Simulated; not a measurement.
**Mg3ZnC: single point in Python**

What energy and properties does Mg3ZnC have at the given structure? A script is to give a single point; the system is Mg3ZnC.

Program: an electronic-structure code through its Python package. Level of theory: DFT LDA, plane waves, PAW. These are calculated values, not measurements.

## (1) The structure

The structure is triclinic, space group P1 (No. 1). Conventional cell: a = 4.407 Å, b = 4.407 Å, c = 4.407 Å, α = 90.00°, β = 90.00°, γ = 90.00°. Around Mg (site symmetry 1) lie 2 C at 2.10 to 2.31 Å. Around Mg (site symmetry 1) lie 2 C at 2.17 to 2.24 Å. Mg (site symmetry 1) is surrounded by 2 C at 2.15 to 2.25 Å. Zn (site symmetry 1) has 12 Mg at 2.90 to 3.33 Å as nearest neighbours. Around C (site symmetry 1) lie 6 Mg at 2.10 to 2.31 Å.

The script holds or builds the structure itself.

## (2) The code

mg3znc.py reads:

```python
# -*- coding: utf-8 -*-
"""SCF run for Mg3ZnC, distorted."""

import warnings

import dft as az
import matplotlib.pyplot as plt
import numpy as np
from pymatgen.core import Structure
from scipy.ndimage import map_coordinates

warnings.simplefilter("ignore", az.DeckWarning)

crystal = (
    az.Lattice.of([4.40693, 0.0, 0.0], [0.0, 4.40693, 0.0], [0.0, 0.0, 4.40693])
    .atom("Mg", [0.99068, 0.49392, 0.51217])
    .atom("Mg", [0.5098, 0.49238, 0.98557])
    .atom("Mg", [0.51166, 0.97933, 0.50879])
    .atom("Zn", [0.96879, 0.02078, 0.01012])
    .atom("C", [0.51364, 0.4906, 0.49273])
)

# settings of the run
job = crystal.calculation()
job = job.scf(tolerance=1e-09)
job = job.basis(39 * az.Ry).occupations("fermi_dirac", width=0.2)
job = job.kpoints(3, center="gamma").mixing("anderson")
job = job.functional("lda")
job = job.density()
job = job.density_of_states(energy_step=0.1, method="tetrahedron", nscf_kmesh_spacing=0.3)
job = job.band_table().forces()
history = []
result = job.session().plan().execute(on_event=lambda event: history.append(event["data"]["dr2_ev"]) if event["event"] == "scf_iter" else None)
report = result.report
print("density residual by iteration (eV):", " ".join(f"{value:.1e}" for value in history[:40]))

for key in ("converged", "n_iterations", "n_electrons", "n_kpoints", "n_pw", "n_symmetry_ops", "free_energy_ev", "fermi_energy_ev"):
    print(f"{key:18s} {report[key]}")

final = Structure(result.lattice.cell_ang, [s.symbol for s in result.lattice.sites], [s.position_frac for s in result.lattice.sites])
# smooth valence density along the shortest bond of atom 0
rho = result.density()
total = sum(channel.density_e_per_ang3 for channel in rho.channels[:2])
grid_cell = np.asarray(rho.fft_grid_basis) @ result.lattice.cell_ang
partner = min(final.get_neighbors(final[0], 5.0), key=lambda n: n.nn_distance)
line = np.linspace(final[0].coords, partner.coords, 13)
points = (line @ np.linalg.inv(grid_cell)) * rho.dims
values = map_coordinates(total, points.T, order=3, mode="grid-wrap")
print(f"from {final[0].specie} to {partner.specie}, {partner.nn_distance:.3f} A")
for t, value in zip(np.linspace(0, partner.nn_distance, 13), values):
    print(f"{t:7.3f} A  {value:9.4f} e/A^3")

dos = result.density_of_states()
energy = np.asarray(dos.energies_ev) - dos.fermi_ev
top = min(levels[-1] for levels in report["eigenvalues_ev"]) - dos.fermi_ev  # the computed bands end here
fig, ax = plt.subplots(figsize=(5, 3.2))
for spin, channel in enumerate(dos.channels):
    ax.plot(energy, (-1) ** spin * np.asarray(channel.g_bin_mean_per_ev), lw=1)
ax.axvline(0, color="k", ls=":")
ax.set(xlim=(-8, min(6, top)), xlabel="E - E_F (eV)", ylabel="states/eV", title="Mg3ZnC")
fig.tight_layout()
fig.savefig("dos.png", dpi=100)
print("states below E_F:", round(float(np.interp(0.0, energy, dos.spin_summed_integrated)), 3))

# forces in eV per angstrom
forces = np.array(report["forces_ev_ang"])
norms = np.linalg.norm(forces, axis=1)
print("largest force {:.4f} eV/A on atom {}".format(norms.max(), norms.argmax()))
print(np.array2string(forces, precision=4, suppress_small=True))
```

## (3) Launch

The run is started by

```sh
> python mg3znc.py
```

The program printed:

```text
density residual by iteration (eV): 5.5e-02 3.1e-03 8.8e-04 8.0e-05 6.1e-06 1.7e-06 3.7e-08 8.1e-09 2.0e-09 9.8e-11
converged          True
n_iterations       10
n_electrons        46.0
n_kpoints          14
n_pw               2373
n_symmetry_ops     1
free_energy_ev     -9193.20979506848
fermi_energy_ev    6.638727893554122
from Mg to C, 2.104 A
  0.000 A    31.3235 e/A^3
  0.175 A    25.0553 e/A^3
  0.351 A    12.4472 e/A^3
  0.526 A     3.5368 e/A^3
  0.701 A     0.6607 e/A^3
  0.877 A     0.3296 e/A^3
  1.052 A     0.3969 e/A^3
  1.227 A     0.5855 e/A^3
  1.403 A     0.9043 e/A^3
  1.578 A     1.3277 e/A^3
  1.753 A     1.6712 e/A^3
  1.929 A     1.7153 e/A^3
  2.104 A     1.6318 e/A^3
states below E_F: 45.996
largest force 1.0231 eV/A on atom 0
[[ 0.9926 -0.0669 -0.2388]
 [-0.2083 -0.0379  0.5924]
 [-0.2106  0.5815 -0.2098]
 [ 0.2625 -0.2047 -0.0558]
 [-0.8363 -0.2721 -0.088 ]]
```

Wall time 13 s (1 thread of Arm Neoverse V2, shared host); peak memory 0.5 GiB.

Lines on the test bed's own set-up are left out of the output.

A comment line of the script is reworded here; the code is as run.

## (4) The run's own record

From the engine's report, whether the script printed it or not:

```csv
item,value
SCF cycles in all,10
k-points solved,14
plane waves,2373
bands,29
valence electrons,46
free energy (eV),-9193.20980
Fermi level (eV),6.639
"lowest empty less highest filled level on the mesh, by band count (eV)",-2.117
```

## (5) Density of states

From dos.tsv among the run's results, states per cell in windows of 2 eV from the Fermi level (on a coarse mesh the curve is spiky, and it ends where the bands solved end):

```
from  to  states
 -10  -8    0.97
  -8  -6   10.01
  -6  -4    2.31
  -4  -2    4.80
  -2   0    2.87
   0   2    3.76
   2   4    2.32
   4   6    5.22
   6   8    0.64
```

## (6) Again, from the shell

Run from a file, the same calculation prints its log.

input.yaml reads:

```yaml
crystal:
  lattice:
    - [4.40693, 0.0, 0.0]
    - [0.0, 4.40693, 0.0]
    - [0.0, 0.0, 4.40693]
  atoms:
    - { symbol: Mg, position: [0.99068, 0.49392, 0.51217] }
    - { symbol: Mg, position: [0.5098, 0.49238, 0.98557] }
    - { symbol: Mg, position: [0.51166, 0.97933, 0.50879] }
    - { symbol: Zn, position: [0.96879, 0.02078, 0.01012] }
    - { symbol: C, position: [0.51364, 0.4906, 0.49273] }
basis:
  ecutwfc: 530.6220317968
kpoints:
  mp_grid: { grid: [3, 3, 3], shift: [0.0, 0.0, 0.0] }
hamiltonian:
  xc: lda
scf:
  convergence: { dr2_threshold: 1.0e-09 }
  mixing: { algorithm: anderson }
  occupations: { method: fermi_dirac, width: 0.2 }
output:
  write_density: true
  dos: { de: 0.1, method: tetrahedron, nscf_kmesh: { kspacing: 0.3 } }
  forces: true
  eigenvalues: true
```

The run is started by

```sh
> dft run input.yaml --threads 1 --pin off --max-ram 3072MiB --backend cpu --events-out ev --progress --plain --runs-dir out
```

The program printed, shortened:

```text
Warning: RAYON_NUM_THREADS=1 ignored (pool sized by the plan → 1); use --threads N
band count auto-derived: 29 (N_el = 46.0; filled up to band 23; 28 by the electrons, moments and atoms)
[...]
Pseudopotentials: kind: paw
Pseudopotential: Mg, paw, valence charge 10, recommended cutoff 420 eV (normal), Mg.paw
Pseudopotential: Zn, paw, valence charge 12, recommended cutoff 420 eV (normal), Zn.paw
Pseudopotential: C, paw, valence charge 4, recommended cutoff 420 eV (normal), C.paw
Functional definition: SPW92
[...]
Crystal: 5 atoms, lattice volume = 85.587 Å³
Basis set: ecut = 530.6220317968 eV, 2373 PW (Γ)
Bands: 29, of which v1, the nominal top of the filled ones, is band 23 counted from 1 (22 counted from 0)
Symmetry: 1 space group operations
Space group: P1 (ITA 1), of the structure as read, at distance tolerance 4.4e-5 Å
k-points: 14 of 27 (time reversal used)
[...]
SCF iter  10: F=-9193.209795 eV  HF=-9193.209795 eV  |F-HF|=1.46e-11  |Δ(HF+E_count)|=  7.19e-10  Δρ=4.99e-7  dr2=9.94e-11  ethr=2.17e-12  ⟨swp⟩=4.1  Hψ=1449  notcnv=0
[...]
NSCF: frozen V_eff on 63 k-points
SCF converged after 10 iterations
Stability not checked: this state was not tested for a lower state beside it, because the mixer in use, unlike msr1, does not test its closes by its own steps (another_mixer; see scf.mixing.algorithm and scf.lower_state_search)
Free energy (F): -9193.209795 eV
[...]
E sigma→0 (E₀):  -9193.087702 eV
Entropy (-TS):   -0.244186 eV (-48.837 meV/atom)
Fermi energy:    6.638728 eV
[...]
--- Forces (eV/Å), atoms counted from 1 ---
  atom   1  Mg     0.99259366    -0.06691276    -0.23877659
  atom   2  Mg    -0.20828333    -0.03786308     0.59244641
  atom   3  Mg    -0.21059602     0.58150179    -0.20984315
  atom   4  Zn     0.26254726    -0.20467121    -0.05583755
  atom   5  C     -0.83625873    -0.27205301    -0.08799011
[...]
--- Band table (eV; the first three rows and the last of 14) ---
[...]
```

Wall time 12 s (1 thread of Arm Neoverse V2, shared host); peak memory 0.35 GiB.

Script and command line differ by 0.000 meV in the energy.

## (7) Outcome

| quantity | value |
| --- | --- |
| free energy | -9193.2098 eV (-1838.6420 eV/atom) |
| gap on the mesh | none |
| largest force | 1.023 eV/Å |

Filled and empty levels meet on the mesh: no gap at this level. Forces reach 1.02 eV/Å, so the atoms aren't at rest. Caveats:
- The count of states below the Fermi level is interpolated on the energy grid.
- For a metal this mesh is coarse.
- An absolute Fermi energy rests on an arbitrary zero of the periodic potential and has no direct meaning.
- The smearing is wide enough that free energy and stress hold a thermal part of the electrons.
- Densities and potentials on the grid are those of the valence electrons, and inside the cores they hang on the potentials used.
- The cell is a database structure, distorted on purpose.
- The computed bands are complete only to about 6.1 eV above the Fermi level; beyond that the density of states is undercounted. 
